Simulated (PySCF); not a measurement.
# SiHOF2 (SMILES O[Si](F)F) at U-wB97X-V/ccECP-cc-pVDZ (core potential, nlc grid 1)

What is the vertical ionisation energy of SiHOF2 at U-wB97X-V/ccECP-cc-pVDZ (core potential, nlc grid 1)? 

The results are computed with PySCF 2.14.0.

### 1 Starting point

The species is SiHOF2 (5 atoms), meant as a doublet with charge 0. SMILES: `O[Si](F)F`. The shape is that of a PBE0-D4/def2-TZVP optimisation. This is one conformer, not always the lowest.

Bond lengths: O1–Si2 1.627 Å, Si2–F3 1.584 Å, Si2–F4 1.592 Å, O1–H5 0.959 Å. Angles: O1–Si2–F3 105.6°, O1–Si2–F4 111.0°, F3–Si2–F4 107.4°, Si2–O1–H5 118.5°.

### 2 The energy at U-wB97X-V/ccECP-cc-pVDZ (core potential, nlc grid 1)

File job.py:

```python
from pyscf import gto, dft

mol = gto.M(
    atom='''
O    0.144800   1.087900  -0.214100
Si  -0.086900  -0.365800   0.478600
F    1.362100  -0.934000   0.772500
F   -0.797000  -1.371300  -0.531000
H   -0.623100   1.583200  -0.506000
''',
    basis='ccecp-cc-pvdz',
    spin=1,
    max_memory=1860,
    verbose=4,
    ecp='ccecp',
)

mf = dft.UKS(mol)
mf.xc = 'wb97x-v'
mf.grids.level = 4
mf.conv_tol = 1e-10
mf.nlcgrids.level = 1
mf.kernel()
if not mf.converged:
    mf = mf.newton().run(mf.mo_coeff, mf.mo_occ)

e_tot = mf.e_tot
print('E(%s) = %.9f' % ('WB97X-V', e_tot))
```

Launch:

```sh
$ OMP_NUM_THREADS=1 python job.py
```

The log of the run:

```text
PySCF version 2.14.0

[INPUT] num. atoms = 5
[INPUT] num. electrons = 25
[INPUT] charge = 0
[INPUT] spin (= nelec alpha-beta = 2S) = 1
[INPUT] symmetry False subgroup None
[INPUT] Mole.unit = angstrom
[INPUT] Symbol           X                Y                Z      unit          X                Y                Z       unit  Magmom
[INPUT]  1 O      0.144800000000   1.087900000000  -0.214100000000 AA    0.273632342837   2.055833050914  -0.404590363269 Bohr   0.0
[INPUT]  2 Si    -0.086900000000  -0.365800000000   0.478600000000 AA   -0.164217200225  -0.691261816366   0.904422923217 Bohr   0.0
[INPUT]  3 F      1.362100000000  -0.934000000000   0.772500000000 AA    2.573995954270  -1.765004200344   1.459813431227 Bohr   0.0
[INPUT]  4 F     -0.797000000000  -1.371300000000  -0.531000000000 AA   -1.506111721278  -2.591381434616  -1.003444572144 Bohr   0.0
[INPUT]  5 H     -0.623100000000   1.583200000000  -0.506000000000 AA   -1.177488348216   2.991814400411  -0.956201419030 Bohr   0.0

nuclear repulsion = 60.2421884611866
number of shells = 23
number of NR pGTOs = 204
number of NR cGTOs = 57
basis = ccecp-cc-pvdz
ecp = ccecp

******** <class 'pyscf.dft.uks.UKS'> ********
method = UKS
initial guess = minao
damping factor = 0
level_shift factor = 0
DIIS = <class 'pyscf.scf.diis.CDIIS'>
diis_start_cycle = 1
diis_space = 8
diis_damp = 0
SCF conv_tol = 1e-10
SCF conv_tol_grad = None
SCF max_cycles = 50
direct_scf = True
direct_scf_tol = 1e-13
number electrons alpha = 13  beta = 12
XC library pyscf.dft.libxc version 7.0.0
    S. Lehtola, C. Steigemann, M. J.T. Oliveira, and M. A.L. Marques.,  SoftwareX 7, 1–5 (2018)
XC functionals = wb97x-v
    N. Mardirossian and M. Head-Gordon.,  Phys. Chem. Chem. Phys. 16, 9904-9924 (2014)
radial grids:
    Treutler-Ahlrichs [JCP 102, 346 (1995); DOI:10.1063/1.469408] (M4) radial grids

becke partition: Becke, JCP 88, 2547 (1988); DOI:10.1063/1.454033
pruning grids: <function nwchem_prune>
grids dens level: 4
symmetrized grids: False
atomic radii adjust function: <function treutler_atomic_radii_adjust>
** Following is NLC and NLC Grids **
NLC functional = wb97x-v
radial grids:
    Treutler-Ahlrichs [JCP 102, 346 (1995); DOI:10.1063/1.469408] (M4) radial grids

becke partition: Becke, JCP 88, 2547 (1988); DOI:10.1063/1.454033
pruning grids: <function nwchem_prune>
grids dens level: 1
symmetrized grids: False
atomic radii adjust function: <function treutler_atomic_radii_adjust>
small_rho_cutoff = 0
Set gradient conv threshold to 1e-05
tot grids = 130560
tot grids = 24664
init E= -68.9615015901211
[... the frontier-level lines of each cycle are left out ...]


cycle= 1 E= -69.0266675384293  delta_E= -0.0652  |g|= 0.638  |ddm|= 2.35
cycle= 2 E= -69.0492504056775  delta_E= -0.0226  |g|= 0.628  |ddm|= 1.38
cycle= 3 E= -69.1852577604888  delta_E= -0.136  |g|= 0.0289  |ddm|= 0.649
cycle= 4 E= -69.1859584681712  delta_E= -0.000701  |g|= 0.0151  |ddm|= 0.0676
cycle= 5 E= -69.1861027014844  delta_E= -0.000144  |g|= 0.00713  |ddm|= 0.0303
cycle= 6 E= -69.1861407035768  delta_E= -3.8e-05  |g|= 0.00159  |ddm|= 0.0149
cycle= 7 E= -69.1861459400453  delta_E= -5.24e-06  |g|= 0.000355  |ddm|= 0.00753
cycle= 8 E= -69.1861461817824  delta_E= -2.42e-07  |g|= 0.000125  |ddm|= 0.00146
cycle= 9 E= -69.1861461969786  delta_E= -1.52e-08  |g|= 7.36e-05  |ddm|= 0.000305
cycle= 10 E= -69.1861462010955  delta_E= -4.12e-09  |g|= 1.66e-05  |ddm|= 0.000145
cycle= 11 E= -69.1861462015809  delta_E= -4.85e-10  |g|= 6.22e-06  |ddm|= 5.69e-05
cycle= 12 E= -69.1861462016499  delta_E= -6.9e-11  |g|= 2.56e-06  |ddm|= 2.5e-05
Extra cycle  E= -69.1861462016539  delta_E= -3.98e-12  |g|= 2e-06  |ddm|= 5.76e-06
converged SCF energy = -69.1861462016539  <S^2> = 0.75132987  2S+1 = 2.0013294
E(WB97X-V) = -69.186146202
```

Wall time 62 s (1 thread of Intel Xeon 6975P-C (Granite Rapids), shared host); peak memory 0.31 GiB.

### 3 The singlet cation at the same level

File input.py:

```python
from pyscf import gto, dft

molecule = gto.M(
    atom=[
    ('O', (0.144800, 1.087900, -0.214100)),
    ('Si', (-0.086900, -0.365800, 0.478600)),
    ('F', (1.362100, -0.934000, 0.772500)),
    ('F', (-0.797000, -1.371300, -0.531000)),
    ('H', (-0.623100, 1.583200, -0.506000)),
],
    spin=0,
    ecp='ccecp',
    charge=1,
    basis='ccecp-cc-pvdz',
    max_memory=1860,
    verbose=4,
)

calc0 = dft.RKS(molecule)
calc0.xc = 'wb97x-v'
calc0.conv_tol = 1e-10
calc0.nlcgrids.level = 1
calc0.grids.level = 4
calc0.kernel()
if not calc0.converged:
    calc0 = calc0.newton().run(calc0.mo_coeff, calc0.mo_occ)

etot = calc0.e_tot
print('Final energy', etot)
```

Launch:

```sh
$ OMP_NUM_THREADS=1 python input.py
```

The log of the run:

```text
PySCF version 2.14.0

[INPUT] num. atoms = 5
[INPUT] num. electrons = 24
[INPUT] charge = 1
[INPUT] spin (= nelec alpha-beta = 2S) = 0
[INPUT] symmetry False subgroup None
[INPUT] Mole.unit = angstrom
[INPUT] Symbol           X                Y                Z      unit          X                Y                Z       unit  Magmom
[INPUT]  1 O      0.144800000000   1.087900000000  -0.214100000000 AA    0.273632342837   2.055833050914  -0.404590363269 Bohr   0.0
[INPUT]  2 Si    -0.086900000000  -0.365800000000   0.478600000000 AA   -0.164217200225  -0.691261816366   0.904422923217 Bohr   0.0
[INPUT]  3 F      1.362100000000  -0.934000000000   0.772500000000 AA    2.573995954270  -1.765004200344   1.459813431227 Bohr   0.0
[INPUT]  4 F     -0.797000000000  -1.371300000000  -0.531000000000 AA   -1.506111721278  -2.591381434616  -1.003444572144 Bohr   0.0
[INPUT]  5 H     -0.623100000000   1.583200000000  -0.506000000000 AA   -1.177488348216   2.991814400411  -0.956201419030 Bohr   0.0

nuclear repulsion = 60.2421884611866
number of shells = 23
number of NR pGTOs = 204
number of NR cGTOs = 57
basis = ccecp-cc-pvdz
ecp = ccecp

******** <class 'pyscf.dft.rks.RKS'> ********
method = RKS
initial guess = minao
damping factor = 0
level_shift factor = 0
DIIS = <class 'pyscf.scf.diis.CDIIS'>
diis_start_cycle = 1
diis_space = 8
diis_damp = 0
SCF conv_tol = 1e-10
SCF conv_tol_grad = None
SCF max_cycles = 50
direct_scf = True
direct_scf_tol = 1e-13
XC library pyscf.dft.libxc version 7.0.0
    S. Lehtola, C. Steigemann, M. J.T. Oliveira, and M. A.L. Marques.,  SoftwareX 7, 1–5 (2018)
XC functionals = wb97x-v
    N. Mardirossian and M. Head-Gordon.,  Phys. Chem. Chem. Phys. 16, 9904-9924 (2014)
radial grids:
    Treutler-Ahlrichs [JCP 102, 346 (1995); DOI:10.1063/1.469408] (M4) radial grids

becke partition: Becke, JCP 88, 2547 (1988); DOI:10.1063/1.454033
pruning grids: <function nwchem_prune>
grids dens level: 4
symmetrized grids: False
atomic radii adjust function: <function treutler_atomic_radii_adjust>
** Following is NLC and NLC Grids **
NLC functional = wb97x-v
radial grids:
    Treutler-Ahlrichs [JCP 102, 346 (1995); DOI:10.1063/1.469408] (M4) radial grids

becke partition: Becke, JCP 88, 2547 (1988); DOI:10.1063/1.454033
pruning grids: <function nwchem_prune>
grids dens level: 1
symmetrized grids: False
atomic radii adjust function: <function treutler_atomic_radii_adjust>
small_rho_cutoff = 0
Set gradient conv threshold to 1e-05
Initial guess from minao.
tot grids = 130560
tot grids = 24664
init E= -68.9615015901211
  HOMO = -0.525694652746076  LUMO = -0.201896436302783  gap/eV = 8.81100
cycle= 1 E= -68.6449215992205  delta_E= 0.317  |g|= 0.868  |ddm|= 3.38
  HOMO = -0.644342745728024  LUMO = -0.416835101636128  gap/eV = 6.19080
cycle= 2 E= -68.6501179267043  delta_E= -0.0052  |g|= 0.972  |ddm|= 1.89
  HOMO = -0.773574616519822  LUMO = -0.398331555247043  gap/eV = 10.21088
cycle= 3 E= -68.8206183018855  delta_E= -0.171  |g|= 0.0633  |ddm|= 0.97
  HOMO = -0.751199982827396  LUMO = -0.381718360212357  gap/eV = 10.05411
cycle= 4 E= -68.8212626204528  delta_E= -0.000644  |g|= 0.0363  |ddm|= 0.103
  HOMO = -0.756923421974433  LUMO = -0.379413367261673  gap/eV = 10.27257
cycle= 5 E= -68.8215076005779  delta_E= -0.000245  |g|= 0.0115  |ddm|= 0.0482
  HOMO = -0.75611285301361  LUMO = -0.378231434400205  gap/eV = 10.28268
cycle= 6 E= -68.8215446453469  delta_E= -3.7e-05  |g|= 0.0021  |ddm|= 0.0177
  HOMO = -0.756406198789784  LUMO = -0.378060317998062  gap/eV = 10.29532
cycle= 7 E= -68.8215488570859  delta_E= -4.21e-06  |g|= 0.000585  |ddm|= 0.00659
  HOMO = -0.756480511667632  LUMO = -0.378134152793865  gap/eV = 10.29533
cycle= 8 E= -68.821549427776  delta_E= -5.71e-07  |g|= 0.000271  |ddm|= 0.00249
  HOMO = -0.756475296923197  LUMO = -0.37812007484618  gap/eV = 10.29557
cycle= 9 E= -68.8215495183306  delta_E= -9.06e-08  |g|= 0.000178  |ddm|= 0.00102
  HOMO = -0.756488563685351  LUMO = -0.378112665177569  gap/eV = 10.29613
cycle= 10 E= -68.8215495421936  delta_E= -2.39e-08  |g|= 5.38e-05  |ddm|= 0.000515
  HOMO = -0.756488478092899  LUMO = -0.378112965556875  gap/eV = 10.29612
cycle= 11 E= -68.8215495477879  delta_E= -5.59e-09  |g|= 1.57e-05  |ddm|= 0.000325
  HOMO = -0.756486139438569  LUMO = -0.378114904305084  gap/eV = 10.29601
cycle= 12 E= -68.8215495481025  delta_E= -3.15e-10  |g|= 7.27e-06  |ddm|= 6.52e-05
  HOMO = -0.756486935120835  LUMO = -0.378114544028654  gap/eV = 10.29604
cycle= 13 E= -68.8215495481427  delta_E= -4.02e-11  |g|= 1.65e-06  |ddm|= 2.7e-05
  HOMO = -0.756486282845542  LUMO = -0.378114256083022  gap/eV = 10.29603
Extra cycle  E= -68.8215495481443  delta_E= -1.59e-12  |g|= 1.43e-06  |ddm|= 3.99e-06
converged SCF energy = -68.8215495481443
Final energy -68.8215495481443
```

Run time: 61 s. Hardware: 1 thread of Intel Xeon 6975P-C (Granite Rapids), shared host; peak memory 0.29 GiB.

### 4 Summary of results

At U-wB97X-V/ccECP-cc-pVDZ (core potential, nlc grid 1):

| quantity | value |
| --- | --- |
| doublet SiHOF2: total energy | -69.18615 Eh |
| doublet SiHOF2: dipole moment | 2.71 D |
| doublet SiHOF2: HOMO energy (highest over α and β) | -9.39 eV |
| doublet SiHOF2: LUMO energy (lowest over α and β) | -0.82 eV |
| doublet SiHOF2: ⟨S²⟩ | 0.751 |
| singlet cation: total energy | -68.82155 Eh |
| singlet cation: HOMO energy | -20.59 eV |
| singlet cation: LUMO energy | -10.29 eV |
| singlet cation: HOMO–LUMO gap | 10.30 eV |
| vertical ionisation energy (to the singlet cation) | 9.921 eV |

The vertical ionisation energy comes to 9.92 eV (229 kcal/mol). Only the singlet of the ionised species was computed; a triplet could lie lower. Mulliken charges (singlet cation) run from -0.18 on F4 to +1.19 on Si2; they depend strongly on the basis.
